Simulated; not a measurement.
**WH+ (septet): wB97M-V, B2PLYP over a scan of the distance W1–H2, def2-TZVP**

How well do these functionals follow the top wave-function level for WH+ (septet) over a scan of the distance W1–H2?

Program: an electronic-structure code, Gaussian basis. Level of theory: def2-TZVP, all electrons in the functionals, frozen cores in the correlation of double hybrids and RPA. These are calculated values, not measurements.

To be run: wB97M-V, B2PLYP, at 1.629 Å; 1.821 Å; 2.059 Å; 2.209 Å; 2.495 Å; 2.835 Å; 3.300 Å; 3.835 Å; 4.556 Å; 5.679 Å; 6.877 Å.

31 further runs of the same task are left out: 29 that didn't finish, 2 set aside as unsound or not needed.

### Step 1. The geometry

The geometry derives from a PBE0/def2-TZVP stationary point (not a proven minimum). One bond is set to the value named and the two fragments are kept rigid. No spin-orbit coupling is included. Elements past krypton take def2 core potentials.

2 atoms, charge 1, spin multiplicity 7.

Atoms are counted from 1 here; the program's logs count them from 0.

Bond lengths: W1–H2 2.059 Å.

No dispersion term is added; wB97M-V holds VV10 nonlocal correlation.

The geometry shown and the zero of energy belong to the point 2.059 Å. The yardstick, UCCSD(T), and other wave-function levels (R restricted, U unrestricted, valence and pair active spaces) come from earlier runs.

### Step 2. wB97M-V, 1.629 Å

Input file in.yaml:

```yaml
crystal:
  periodic: [false, false, false]
  atoms:
    - {symbol: W, position_ang: [0.000000, 0.000000, 0.000000]}
    - {symbol: H, position_ang: [0.000000, 0.000000, 1.629000]}
basis:
  gaussian: {orbitals: def2-TZVP}
total_charge: 1
magnetization: {spin_polarized: true, initial_magnetization: 6}
hamiltonian: {xc: {name: wB97M-V}}
output: {forces: true, orbitals: {seedname: orbitals}}
```

Started as:

```console
$ dft run in.yaml --threads 1 --pin off --events-out ev --progress --plain --max-ram 2393MiB
```

What it wrote, shortened:

```text
Functional definition: wB97M-V
  name "wB97M-V"
  cite "Mardirossian & Head-Gordon, J. Chem. Phys. 144, 214110 (2016) doi:10.1063/1.4952647"
  cite "Becke, J. Chem. Phys. 107, 8554 (1997) doi:10.1063/1.475007"
  cite "Vydrov & Van Voorhis, J. Chem. Phys. 133, 244103 (2010) doi:10.1063/1.3521275"
  # Of w^i u^j: cxij and so on, Table III.
[...]
  gx(w, u) = 1 - cx + cx01*u + cx10*w
  gss(w, u) = css00 + css04*u^4 + css10*w + css20*w^2 + css43*w^4*u^3
  gos(w, u) = cos00 + cos10*w + (cos20 + cos21*u)*w^2 + (cos60 + cos61*u)*w^6
[...]
      + integral(e_c_pw_mod_opposite_spin*gos(b97_w_opposite, b97_u_opposite)) + vv10(b, c)
412 factors; their error is unknown
96 factors; integrals over basis functions are off by at most 2.7e-5 eV
[...]
mean field -1824.29687756 eV, -67.0416736975 hartree, gradient 4.4e-5 eV, S^2 12.001773; 0 other end points of the search recorded, 0 dependent functions left out
[...]
reference -1824.29691705 eV, -67.0416751487 hartree; 10, 4 occupied and 36, 42 virtual orbitals, 412 factors
Total energy: -1824.29691705 eV, -67.0416751487 hartree
Atom 0 at     0.000000     0.000000     0.000000 Å, force    -0.000000     0.000000    -4.145801 eV/Å
Atom 1 at     0.000000     0.000000     1.629000 Å, force     0.000000     0.000000     4.145801 eV/Å
Dipole moment:    -0.000000     0.000000     0.117680 e Å
```

Run time: 11 s. Hardware: 1 thread of Arm Neoverse N1, shared host.

From the report: ⟨S²⟩ of the determinant 12.002 (pure septet: 12.00).

### Step 3. wB97M-V, 1.821 Å

Input file in.yaml:

```yaml
crystal:
  periodic: [false, false, false]
  atoms:
    - {symbol: W, position_ang: [0.000000, 0.000000, 0.000000]}
    - {symbol: H, position_ang: [0.000000, 0.000000, 1.821000]}
basis:
  gaussian: {orbitals: def2-TZVP}
total_charge: 1
magnetization: {spin_polarized: true, initial_magnetization: 6}
hamiltonian: {xc: {name: wB97M-V}}
output: {orbitals: {seedname: orbitals}}
```

Same command.

What it wrote, shortened:

```text
Functional definition: wB97M-V
  name "wB97M-V"
  cite "Mardirossian & Head-Gordon, J. Chem. Phys. 144, 214110 (2016) doi:10.1063/1.4952647"
  cite "Becke, J. Chem. Phys. 107, 8554 (1997) doi:10.1063/1.475007"
  cite "Vydrov & Van Voorhis, J. Chem. Phys. 133, 244103 (2010) doi:10.1063/1.3521275"
  # Of w^i u^j: cxij and so on, Table III.
[...]
  gx(w, u) = 1 - cx + cx01*u + cx10*w
  gss(w, u) = css00 + css04*u^4 + css10*w + css20*w^2 + css43*w^4*u^3
  gos(w, u) = cos00 + cos10*w + (cos20 + cos21*u)*w^2 + (cos60 + cos61*u)*w^6
[...]
      + integral(e_c_pw_mod_opposite_spin*gos(b97_w_opposite, b97_u_opposite)) + vv10(b, c)
412 factors; their error is unknown
96 factors; integrals over basis functions are off by at most 2.7e-5 eV
[...]
mean field -1824.81102268 eV, -67.0605681821 hartree, gradient 6.2e-5 eV, S^2 12.001772; 1 other end points of the search recorded, 0 dependent functions left out
reference -1824.81106154 eV, -67.0605696103 hartree; 10, 4 occupied and 36, 42 virtual orbitals, 412 factors
Total energy: -1824.81106154 eV, -67.0605696103 hartree
```

Run time: 10 s. Hardware: 1 thread of Arm Neoverse N1, shared host.

From the report: ⟨S²⟩ of the determinant 12.002 (pure septet: 12.00).

### Step 4. wB97M-V, 2.059 Å

Input file in.yaml:

```yaml
crystal:
  periodic: [false, false, false]
  atoms:
    - {symbol: W, position_ang: [0.000000, 0.000000, 0.000000]}
    - {symbol: H, position_ang: [0.000000, 0.000000, 2.059000]}
basis:
  gaussian: {orbitals: def2-TZVP}
total_charge: 1
magnetization: {spin_polarized: true, initial_magnetization: 6}
hamiltonian: {xc: {name: wB97M-V}}
output: {forces: true, orbitals: {seedname: orbitals}}
```

The command is unchanged.

What it wrote, shortened:

```text
Functional definition: wB97M-V
  name "wB97M-V"
  cite "Mardirossian & Head-Gordon, J. Chem. Phys. 144, 214110 (2016) doi:10.1063/1.4952647"
  cite "Becke, J. Chem. Phys. 107, 8554 (1997) doi:10.1063/1.475007"
  cite "Vydrov & Van Voorhis, J. Chem. Phys. 133, 244103 (2010) doi:10.1063/1.3521275"
  # Of w^i u^j: cxij and so on, Table III.
[...]
  gx(w, u) = 1 - cx + cx01*u + cx10*w
  gss(w, u) = css00 + css04*u^4 + css10*w + css20*w^2 + css43*w^4*u^3
  gos(w, u) = cos00 + cos10*w + (cos20 + cos21*u)*w^2 + (cos60 + cos61*u)*w^6
[...]
      + integral(e_c_pw_mod_opposite_spin*gos(b97_w_opposite, b97_u_opposite)) + vv10(b, c)
412 factors; their error is unknown
96 factors; integrals over basis functions are off by at most 2.7e-5 eV
[...]
mean field -1824.97444915 eV, -67.0665739942 hartree, gradient 2.9e-6 eV, S^2 12.001773; 2 other end points of the search recorded, 0 dependent functions left out
[...]
reference -1824.97448740 eV, -67.0665753997 hartree; 10, 4 occupied and 36, 42 virtual orbitals, 412 factors
Total energy: -1824.97448740 eV, -67.0665753997 hartree
Atom 0 at     0.000000     0.000000     0.000000 Å, force     0.000000     0.000000    -0.084915 eV/Å
Atom 1 at     0.000000     0.000000     2.059000 Å, force     0.000000     0.000000     0.084915 eV/Å
Dipole moment:     0.000000     0.000000     0.239002 e Å
```

It took 22 s on 1 thread of Arm Neoverse N1, shared host.

From the report: ⟨S²⟩ of the determinant 12.002 (pure septet: 12.00).

### Step 5. wB97M-V, 2.209 Å

Input file in.yaml:

```yaml
crystal:
  periodic: [false, false, false]
  atoms:
    - {symbol: W, position_ang: [0.000000, 0.000000, 0.000000]}
    - {symbol: H, position_ang: [0.000000, 0.000000, 2.209000]}
basis:
  gaussian: {orbitals: def2-TZVP}
total_charge: 1
magnetization: {spin_polarized: true, initial_magnetization: 6}
hamiltonian: {xc: {name: wB97M-V}}
output: {orbitals: {seedname: orbitals}}
```

The command is unchanged.

What it wrote, shortened:

```text
Functional definition: wB97M-V
  name "wB97M-V"
  cite "Mardirossian & Head-Gordon, J. Chem. Phys. 144, 214110 (2016) doi:10.1063/1.4952647"
  cite "Becke, J. Chem. Phys. 107, 8554 (1997) doi:10.1063/1.475007"
  cite "Vydrov & Van Voorhis, J. Chem. Phys. 133, 244103 (2010) doi:10.1063/1.3521275"
  # Of w^i u^j: cxij and so on, Table III.
[...]
  gx(w, u) = 1 - cx + cx01*u + cx10*w
  gss(w, u) = css00 + css04*u^4 + css10*w + css20*w^2 + css43*w^4*u^3
  gos(w, u) = cos00 + cos10*w + (cos20 + cos21*u)*w^2 + (cos60 + cos61*u)*w^6
[...]
      + integral(e_c_pw_mod_opposite_spin*gos(b97_w_opposite, b97_u_opposite)) + vv10(b, c)
412 factors; their error is unknown
98 factors; integrals over basis functions are off by at most 2.7e-5 eV
[...]
mean field -1824.95586860 eV, -67.0658911714 hartree, gradient 3.6e-5 eV, S^2 12.001774; 2 other end points of the search recorded, 0 dependent functions left out
reference -1824.95590660 eV, -67.0658925679 hartree; 10, 4 occupied and 36, 42 virtual orbitals, 412 factors
Total energy: -1824.95590660 eV, -67.0658925679 hartree
```

Wall time 24 s (1 thread of Arm Neoverse N1, shared host).

From the report: ⟨S²⟩ of the determinant 12.002 (pure septet: 12.00).

From 2.059 Å: +1.8 kJ/mol.

### Step 6. wB97M-V, 2.495 Å

Input file in.yaml:

```yaml
crystal:
  periodic: [false, false, false]
  atoms:
    - {symbol: W, position_ang: [0.000000, 0.000000, 0.000000]}
    - {symbol: H, position_ang: [0.000000, 0.000000, 2.495000]}
basis:
  gaussian: {orbitals: def2-TZVP}
total_charge: 1
magnetization: {spin_polarized: true, initial_magnetization: 6}
hamiltonian: {xc: {name: wB97M-V}}
output: {forces: true, orbitals: {seedname: orbitals}}
```

Launched as before.

What it wrote, shortened:

```text
Functional definition: wB97M-V
  name "wB97M-V"
  cite "Mardirossian & Head-Gordon, J. Chem. Phys. 144, 214110 (2016) doi:10.1063/1.4952647"
  cite "Becke, J. Chem. Phys. 107, 8554 (1997) doi:10.1063/1.475007"
  cite "Vydrov & Van Voorhis, J. Chem. Phys. 133, 244103 (2010) doi:10.1063/1.3521275"
  # Of w^i u^j: cxij and so on, Table III.
[...]
  gx(w, u) = 1 - cx + cx01*u + cx10*w
  gss(w, u) = css00 + css04*u^4 + css10*w + css20*w^2 + css43*w^4*u^3
  gos(w, u) = cos00 + cos10*w + (cos20 + cos21*u)*w^2 + (cos60 + cos61*u)*w^6
[...]
      + integral(e_c_pw_mod_opposite_spin*gos(b97_w_opposite, b97_u_opposite)) + vv10(b, c)
412 factors; their error is unknown
98 factors; integrals over basis functions are off by at most 2.8e-5 eV
[...]
mean field -1824.83712160 eV, -67.0615272999 hartree, gradient 6.8e-6 eV, S^2 12.001780; 2 other end points of the search recorded, 0 dependent functions left out
[...]
reference -1824.83715959 eV, -67.0615286957 hartree; 10, 4 occupied and 36, 42 virtual orbitals, 412 factors
Total energy: -1824.83715959 eV, -67.0615286957 hartree
Atom 0 at     0.000000     0.000000     0.000000 Å, force     0.000000     0.000000     0.464832 eV/Å
Atom 1 at     0.000000     0.000000     2.495000 Å, force    -0.000000    -0.000000    -0.464832 eV/Å
Dipole moment:    -0.000000     0.000000     0.268205 e Å
```

Wall time 26 s (1 thread of Arm Neoverse N1, shared host).

From the report: ⟨S²⟩ of the determinant 12.002 (pure septet: 12.00).

From 2.059 Å: +13.3 kJ/mol.

### Step 7. wB97M-V, 2.835 Å

Input file in.yaml:

```yaml
crystal:
  periodic: [false, false, false]
  atoms:
    - {symbol: W, position_ang: [0.000000, 0.000000, 0.000000]}
    - {symbol: H, position_ang: [0.000000, 0.000000, 2.835000]}
basis:
  gaussian: {orbitals: def2-TZVP}
total_charge: 1
magnetization: {spin_polarized: true, initial_magnetization: 6}
hamiltonian: {xc: {name: wB97M-V}}
output: {orbitals: {seedname: orbitals}}
```

The command is unchanged.

What it wrote, shortened:

```text
Functional definition: wB97M-V
  name "wB97M-V"
  cite "Mardirossian & Head-Gordon, J. Chem. Phys. 144, 214110 (2016) doi:10.1063/1.4952647"
  cite "Becke, J. Chem. Phys. 107, 8554 (1997) doi:10.1063/1.475007"
  cite "Vydrov & Van Voorhis, J. Chem. Phys. 133, 244103 (2010) doi:10.1063/1.3521275"
  # Of w^i u^j: cxij and so on, Table III.
[...]
  gx(w, u) = 1 - cx + cx01*u + cx10*w
  gss(w, u) = css00 + css04*u^4 + css10*w + css20*w^2 + css43*w^4*u^3
  gos(w, u) = cos00 + cos10*w + (cos20 + cos21*u)*w^2 + (cos60 + cos61*u)*w^6
[...]
      + integral(e_c_pw_mod_opposite_spin*gos(b97_w_opposite, b97_u_opposite)) + vv10(b, c)
412 factors; their error is unknown
98 factors; integrals over basis functions are off by at most 2.8e-5 eV
[...]
mean field -1824.69626661 eV, -67.0563509743 hartree, gradient 3.0e-6 eV, S^2 12.001794; 2 other end points of the search recorded, 0 dependent functions left out
reference -1824.69630528 eV, -67.0563523953 hartree; 10, 4 occupied and 36, 42 virtual orbitals, 412 factors
Total energy: -1824.69630528 eV, -67.0563523953 hartree
```

Run time: 30 s. Hardware: 1 thread of Arm Neoverse N1, shared host.

From the report: ⟨S²⟩ of the determinant 12.002 (pure septet: 12.00).

From 2.059 Å: +26.8 kJ/mol.

### Step 8. wB97M-V, 3.300 Å

Edit in.yaml of step 7 so:

```diff
@@ -4,3 +4,3 @@
     - {symbol: W, position_ang: [0.000000, 0.000000, 0.000000]}
-    - {symbol: H, position_ang: [0.000000, 0.000000, 2.835000]}
+    - {symbol: H, position_ang: [0.000000, 0.000000, 3.300000]}
 basis:
```

The command is unchanged.

What it wrote, shortened:

```text
Functional definition: wB97M-V
  name "wB97M-V"
  cite "Mardirossian & Head-Gordon, J. Chem. Phys. 144, 214110 (2016) doi:10.1063/1.4952647"
  cite "Becke, J. Chem. Phys. 107, 8554 (1997) doi:10.1063/1.475007"
  cite "Vydrov & Van Voorhis, J. Chem. Phys. 133, 244103 (2010) doi:10.1063/1.3521275"
  # Of w^i u^j: cxij and so on, Table III.
[...]
  gx(w, u) = 1 - cx + cx01*u + cx10*w
  gss(w, u) = css00 + css04*u^4 + css10*w + css20*w^2 + css43*w^4*u^3
  gos(w, u) = cos00 + cos10*w + (cos20 + cos21*u)*w^2 + (cos60 + cos61*u)*w^6
[...]
      + integral(e_c_pw_mod_opposite_spin*gos(b97_w_opposite, b97_u_opposite)) + vv10(b, c)
412 factors; their error is unknown
98 factors; integrals over basis functions are off by at most 2.8e-5 eV
[...]
mean field -1824.58465724 eV, -67.0522494055 hartree, gradient 9.9e-6 eV, S^2 12.001792; 2 other end points of the search recorded, 0 dependent functions left out
reference -1824.58469741 eV, -67.0522508820 hartree; 10, 4 occupied and 36, 42 virtual orbitals, 412 factors
Total energy: -1824.58469741 eV, -67.0522508820 hartree
```

Run time: 34 s. Hardware: 1 thread of Arm Neoverse N1, shared host.

From the report: ⟨S²⟩ of the determinant 12.002 (pure septet: 12.00).

From 2.059 Å: +37.6 kJ/mol.

### Step 9. wB97M-V, 3.835 Å

Edit in.yaml of step 8 so:

```diff
@@ -4,3 +4,3 @@
     - {symbol: W, position_ang: [0.000000, 0.000000, 0.000000]}
-    - {symbol: H, position_ang: [0.000000, 0.000000, 3.300000]}
+    - {symbol: H, position_ang: [0.000000, 0.000000, 3.835000]}
 basis:
```

The command is unchanged.

What it wrote, shortened:

```text
Functional definition: wB97M-V
  name "wB97M-V"
  cite "Mardirossian & Head-Gordon, J. Chem. Phys. 144, 214110 (2016) doi:10.1063/1.4952647"
  cite "Becke, J. Chem. Phys. 107, 8554 (1997) doi:10.1063/1.475007"
  cite "Vydrov & Van Voorhis, J. Chem. Phys. 133, 244103 (2010) doi:10.1063/1.3521275"
  # Of w^i u^j: cxij and so on, Table III.
[...]
  gx(w, u) = 1 - cx + cx01*u + cx10*w
  gss(w, u) = css00 + css04*u^4 + css10*w + css20*w^2 + css43*w^4*u^3
  gos(w, u) = cos00 + cos10*w + (cos20 + cos21*u)*w^2 + (cos60 + cos61*u)*w^6
[...]
      + integral(e_c_pw_mod_opposite_spin*gos(b97_w_opposite, b97_u_opposite)) + vv10(b, c)
412 factors; their error is unknown
98 factors; integrals over basis functions are off by at most 2.8e-5 eV
[...]
mean field -1824.53892268 eV, -67.0505686914 hartree, gradient 1.1e-6 eV, S^2 12.001594; 7 other end points of the search recorded, 0 dependent functions left out
reference -1824.53896450 eV, -67.0505702285 hartree; 10, 4 occupied and 36, 42 virtual orbitals, 412 factors
Total energy: -1824.53896450 eV, -67.0505702285 hartree
```

It took 70 s on 1 thread of Arm Neoverse N1, shared host.

From the report: ⟨S²⟩ of the determinant 12.002 (pure septet: 12.00).

From 2.059 Å: +42.0 kJ/mol.

### Step 10. wB97M-V, 4.556 Å

Input file in.yaml:

```yaml
crystal:
  periodic: [false, false, false]
  atoms:
    - {symbol: W, position_ang: [0.000000, 0.000000, 0.000000]}
    - {symbol: H, position_ang: [0.000000, 0.000000, 4.556000]}
basis:
  gaussian: {orbitals: def2-TZVP}
total_charge: 1
magnetization: {spin_polarized: true, initial_magnetization: 6}
hamiltonian: {xc: {name: wB97M-V}}
output: {forces: true, orbitals: {seedname: orbitals}}
```

The command is unchanged.

What it wrote, shortened:

```text
Functional definition: wB97M-V
  name "wB97M-V"
  cite "Mardirossian & Head-Gordon, J. Chem. Phys. 144, 214110 (2016) doi:10.1063/1.4952647"
  cite "Becke, J. Chem. Phys. 107, 8554 (1997) doi:10.1063/1.475007"
  cite "Vydrov & Van Voorhis, J. Chem. Phys. 133, 244103 (2010) doi:10.1063/1.3521275"
  # Of w^i u^j: cxij and so on, Table III.
[...]
  gx(w, u) = 1 - cx + cx01*u + cx10*w
  gss(w, u) = css00 + css04*u^4 + css10*w + css20*w^2 + css43*w^4*u^3
  gos(w, u) = cos00 + cos10*w + (cos20 + cos21*u)*w^2 + (cos60 + cos61*u)*w^6
[...]
      + integral(e_c_pw_mod_opposite_spin*gos(b97_w_opposite, b97_u_opposite)) + vv10(b, c)
412 factors; their error is unknown
98 factors; integrals over basis functions are off by at most 2.8e-5 eV
[...]
mean field -1824.52144823 eV, -67.0499265174 hartree, gradient 8.7e-10 eV, S^2 12.001594; 7 other end points of the search recorded, 0 dependent functions left out
[...]
reference -1824.52149247 eV, -67.0499281433 hartree; 10, 4 occupied and 36, 42 virtual orbitals, 412 factors
Total energy: -1824.52149247 eV, -67.0499281433 hartree
Atom 0 at     0.000000     0.000000     0.000000 Å, force     0.000000     0.000000     0.016372 eV/Å
Atom 1 at     0.000000     0.000000     4.556000 Å, force    -0.000000    -0.000000    -0.016372 eV/Å
Dipole moment:     0.000000     0.000000    -0.031515 e Å
```

Wall time 94 s (1 thread of Arm Neoverse N1, shared host).

From the report: ⟨S²⟩ of the determinant 12.002 (pure septet: 12.00).

From 2.059 Å: +43.7 kJ/mol.

### Step 11. wB97M-V, 5.679 Å

Input file in.yaml:

```yaml
crystal:
  periodic: [false, false, false]
  atoms:
    - {symbol: W, position_ang: [0.000000, 0.000000, 0.000000]}
    - {symbol: H, position_ang: [0.000000, 0.000000, 5.679000]}
basis:
  gaussian: {orbitals: def2-TZVP}
total_charge: 1
magnetization: {spin_polarized: true, initial_magnetization: 6}
hamiltonian: {xc: {name: wB97M-V}}
output: {orbitals: {seedname: orbitals}}
```

The command is unchanged.

What it wrote, shortened:

```text
Functional definition: wB97M-V
  name "wB97M-V"
  cite "Mardirossian & Head-Gordon, J. Chem. Phys. 144, 214110 (2016) doi:10.1063/1.4952647"
  cite "Becke, J. Chem. Phys. 107, 8554 (1997) doi:10.1063/1.475007"
  cite "Vydrov & Van Voorhis, J. Chem. Phys. 133, 244103 (2010) doi:10.1063/1.3521275"
  # Of w^i u^j: cxij and so on, Table III.
[...]
  gx(w, u) = 1 - cx + cx01*u + cx10*w
  gss(w, u) = css00 + css04*u^4 + css10*w + css20*w^2 + css43*w^4*u^3
  gos(w, u) = cos00 + cos10*w + (cos20 + cos21*u)*w^2 + (cos60 + cos61*u)*w^6
[...]
      + integral(e_c_pw_mod_opposite_spin*gos(b97_w_opposite, b97_u_opposite)) + vv10(b, c)
412 factors; their error is unknown
98 factors; integrals over basis functions are off by at most 2.8e-5 eV
[...]
mean field -1824.51035454 eV, -67.0495188319 hartree, gradient 2.8e-6 eV, S^2 12.001595; 8 other end points of the search recorded, 0 dependent functions left out
reference -1824.51040243 eV, -67.0495205918 hartree; 10, 4 occupied and 36, 42 virtual orbitals, 412 factors
Total energy: -1824.51040243 eV, -67.0495205918 hartree
```

Run time: 95 s. Hardware: 1 thread of Arm Neoverse N1, shared host.

From the report: ⟨S²⟩ of the determinant 12.002 (pure septet: 12.00).

From 2.059 Å: +44.8 kJ/mol.

### Step 12. wB97M-V, 6.877 Å

Input file in.yaml:

```yaml
crystal:
  periodic: [false, false, false]
  atoms:
    - {symbol: W, position_ang: [0.000000, 0.000000, 0.000000]}
    - {symbol: H, position_ang: [0.000000, 0.000000, 6.877000]}
basis:
  gaussian: {orbitals: def2-TZVP}
total_charge: 1
magnetization: {spin_polarized: true, initial_magnetization: 6}
hamiltonian: {xc: {name: wB97M-V}}
output: {forces: true, orbitals: {seedname: orbitals}}
```

The command is unchanged.

What it wrote, shortened:

```text
Functional definition: wB97M-V
  name "wB97M-V"
  cite "Mardirossian & Head-Gordon, J. Chem. Phys. 144, 214110 (2016) doi:10.1063/1.4952647"
  cite "Becke, J. Chem. Phys. 107, 8554 (1997) doi:10.1063/1.475007"
  cite "Vydrov & Van Voorhis, J. Chem. Phys. 133, 244103 (2010) doi:10.1063/1.3521275"
  # Of w^i u^j: cxij and so on, Table III.
[...]
  gx(w, u) = 1 - cx + cx01*u + cx10*w
  gss(w, u) = css00 + css04*u^4 + css10*w + css20*w^2 + css43*w^4*u^3
  gos(w, u) = cos00 + cos10*w + (cos20 + cos21*u)*w^2 + (cos60 + cos61*u)*w^6
[...]
      + integral(e_c_pw_mod_opposite_spin*gos(b97_w_opposite, b97_u_opposite)) + vv10(b, c)
412 factors; their error is unknown
98 factors; integrals over basis functions are off by at most 2.8e-5 eV
[...]
mean field -1824.50778693 eV, -67.0494244738 hartree, gradient 5.3e-9 eV, S^2 12.001595; 6 other end points of the search recorded, 0 dependent functions left out
[...]
reference -1824.50783893 eV, -67.0494263850 hartree; 10, 4 occupied and 36, 42 virtual orbitals, 412 factors
Total energy: -1824.50783893 eV, -67.0494263850 hartree
Atom 0 at     0.000000     0.000000     0.000000 Å, force     0.000000     0.000000     0.000699 eV/Å
Atom 1 at     0.000000     0.000000     6.877000 Å, force     0.000000    -0.000000    -0.000699 eV/Å
Dipole moment:    -0.000000     0.000000    -0.090022 e Å
```

Run time: 4.4 min. Hardware: 1 thread of Arm Neoverse N1, shared host.

From the report: ⟨S²⟩ of the determinant 12.002 (pure septet: 12.00).

From 2.059 Å: +45.0 kJ/mol.

### Step 13. B2PLYP, 1.629 Å

Input file in.yaml:

```yaml
crystal:
  periodic: [false, false, false]
  atoms:
    - {symbol: W, position_ang: [0.000000, 0.000000, 0.000000]}
    - {symbol: H, position_ang: [0.000000, 0.000000, 1.629000]}
basis:
  gaussian: {orbitals: def2-TZVP}
total_charge: 1
magnetization: {spin_polarized: true, initial_magnetization: 6}
hamiltonian: {xc: {name: B2PLYP}}
correlation: {electrons: outside_noble_gas}
```

The command is unchanged.

What it wrote, shortened:

```text
Functional definition: B2PLYP
  name "B2PLYP"
  cite "Grimme, J. Chem. Phys. 124, 034108 (2006) doi:10.1063/1.2148954"
  cite "Becke, Phys. Rev. A 38, 3098 (1988) doi:10.1103/PhysRevA.38.3098"
  cite "Lee, Yang & Parr, Phys. Rev. B 37, 785 (1988) doi:10.1103/PhysRevB.37.785"
[...]
424 factors; integrals over basis functions are off by at most 7.2e-4 eV
[...]
mean field -1820.85907423 eV, -66.9153367553 hartree, gradient 3.5e-6 eV, S^2 12.001482; 0 other end points of the search recorded, 0 dependent functions left out
4 core orbitals not correlated: weight in the atoms' cores, before any rotation towards them, 0.998 or more for the frozen orbitals, at most 0.002 for the correlated occupied ones
reference -1820.85919725 eV, -66.9153412764 hartree; 6, 0 occupied and 36, 42 virtual orbitals, 424 factors
second order -1.62925508 eV of doubles, -0.00000000 eV of singles
Total energy: -1821.29909613 eV, -66.9315072617 hartree
```

It took 2.5 s on 1 thread of Arm Neoverse N1, shared host.

From the report: ⟨S²⟩ of the determinant 12.001 (pure septet: 12.00).

[end of part 1 of 2]
